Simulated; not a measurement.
**Molecular dynamics of Tc₄Ag₃O₁₆, charge -1**

The input (input.yaml):

```yaml
accuracy: low
crystal:
  lattice:
    - [5.408652, 0.0, 0.0]
    - [0.0, 5.408652, 0.0]
    - [0.0, 0.0, 12.0462]
  atoms:
    - { symbol: Tc, position: [0.0, 0.5, 0.25] }
    - { symbol: Tc, position: [0.0, 0.0, 0.0] }
    - { symbol: Ag, position: [0.5, 0.0, 0.25] }
    - { symbol: O, position: [0.2663, 0.8676, 0.6677] }
    - { symbol: O, position: [0.1324, 0.7663, 0.9177] }
    - { symbol: O, position: [0.2337, 0.6324, 0.1677] }
    - { symbol: O, position: [0.3676, 0.7337, 0.4177] }
    - { symbol: O, position: [0.2337, 0.1324, 0.0823] }
    - { symbol: O, position: [0.3676, 0.2337, 0.8323] }
    - { symbol: O, position: [0.2663, 0.3676, 0.5823] }
    - { symbol: O, position: [0.1324, 0.2663, 0.3323] }
    - { symbol: Tc, position: [0.5, 0.0, 0.75] }
    - { symbol: Tc, position: [0.5, 0.5, 0.5] }
    - { symbol: Ag, position: [0.0, 0.5, 0.75] }
    - { symbol: Ag, position: [0.5, 0.5, 0.0] }
    - { symbol: O, position: [0.7663, 0.3676, 0.1677] }
    - { symbol: O, position: [0.6324, 0.2663, 0.4177] }
    - { symbol: O, position: [0.7337, 0.1324, 0.6677] }
    - { symbol: O, position: [0.8676, 0.2337, 0.9177] }
    - { symbol: O, position: [0.7337, 0.6324, 0.5823] }
    - { symbol: O, position: [0.8676, 0.7337, 0.3323] }
    - { symbol: O, position: [0.7663, 0.8676, 0.0823] }
    - { symbol: O, position: [0.6324, 0.7663, 0.8323] }
total_charge: -1
basis:
  ecutwfc: 600.0
kpoints:
  mp_grid: { grid: [2, 2, 1] }
hamiltonian:
  xc: pbe
  dispersion: d3bj
scf:
  occupations: { method: fermi_dirac, width: 0.05 }
  lower_state_search: "off"
md:
  timestep: 1
  n_steps: 400
  ensemble: nvt_nose_hoover
  temperature: 500.0
  initial_velocities: maxwell_boltzmann
  seed: 600452
  nose_hoover: { tau: 50.0, chain_length: 3 }
```

Launched with:

```bash
$ dft run input.yaml --threads 2 --pin off --max-ram 5120MiB --backend cpu --events-out ev --progress --plain --runs-dir out
```

It starts from an unrelaxed structure (largest force component 1.61 eV/Å).

Output, in part (step lines):

```
md step     0: t =     0.00 fs  T =   500.0 K  F+E_penalty+E_count = -53428.24501771 eV  E_kin = 1.421860 eV  conserved = -53426.82315773 eV  (16 SCF iters)
[... lines left out ...]
```

The steps, from the saved trajectory:

```
time (fs)  T (K)  potential energy less start (eV)  conserved less start (meV/atom)
      0.0    500                             0.000                             0.00
     13.0    430                             0.203                            -0.01
     26.0    337                             0.496                             0.01
     39.0    347                             0.539                             0.01
     52.0    360                             0.632                             0.02
     65.0    345                             0.830                             0.02
     78.0    355                             0.925                             0.03
     91.0    424                             0.836                             0.04
    104.0    467                             0.801                             0.03
    117.0    433                             0.964                             0.03
    130.0    412                             1.101                             0.05
    143.0    447                             1.099                             0.05
    156.0    493                             1.071                             0.03
    169.0    520                             1.114                             0.07
    182.0    551                             1.135                             0.09
    195.0    570                             1.150                             0.04
    208.0    495                             1.411                             0.08
    221.0    501                             1.438                             0.11
    234.0    638                             1.086                             0.05
    247.0    562                             1.295                             0.09
    260.0    439                             1.607                             0.14
    273.0    617                             1.042                             0.02
    286.0    545                             1.146                             0.05
    299.0    329                             1.639                             0.13
    312.0    430                             1.255                             0.03
    325.0    451                             1.119                             0.03
    338.0    367                             1.287                             0.09
    351.0    471                             0.935                             0.03
    364.0    502                             0.790                             0.02
    377.0    448                             0.876                             0.07
    390.0    508                             0.603                             0.03
```

All steps were run. The conserved energy stayed within 0.15 meV per atom of its start (net change 0.026 meV per atom), so the integration is sound. A run of 0.4 ps of so small a system gives no equilibrium averages. Limits of this set-up: coarse k mesh, low accuracy level, charged cell in a uniform background, uncorrected.

Mean squared displacements from the first frame to the last, about the centre of mass: Tc 0.10 Å², Ag 0.14 Å², O 0.23 Å².

Last frame:

```xyz
23
Lattice="5.4087 0.0000 0.0000 0.0000 5.4087 0.0000 0.0000 0.0000 12.0462" Properties=species:S:1:pos:R:3
Tc -0.007 2.601 3.072
Tc -0.262 -0.162 0.179
Ag 2.786 -0.150 3.066
O 1.644 4.729 7.907
O 0.370 4.216 11.038
O 0.893 2.974 1.616
O 2.382 4.112 5.079
O 1.084 0.295 1.235
O 1.562 1.347 9.916
O 1.804 2.250 6.950
O 0.905 1.574 4.125
Tc 2.626 0.147 9.127
Tc 3.065 2.983 6.090
Ag 0.218 2.711 8.605
Ag 2.428 2.621 -0.246
O 4.009 1.640 2.527
O 3.946 1.702 5.312
O 3.993 0.919 8.405
O 4.534 1.326 11.543
O 4.114 3.780 7.208
O 4.978 4.080 3.863
O 3.797 4.421 1.027
O 3.014 4.443 10.369
```

Run time: 15 min on 2 threads of AMD EPYC 9B45 (Zen 5), with other jobs on the host, peak memory 1.4 GiB.
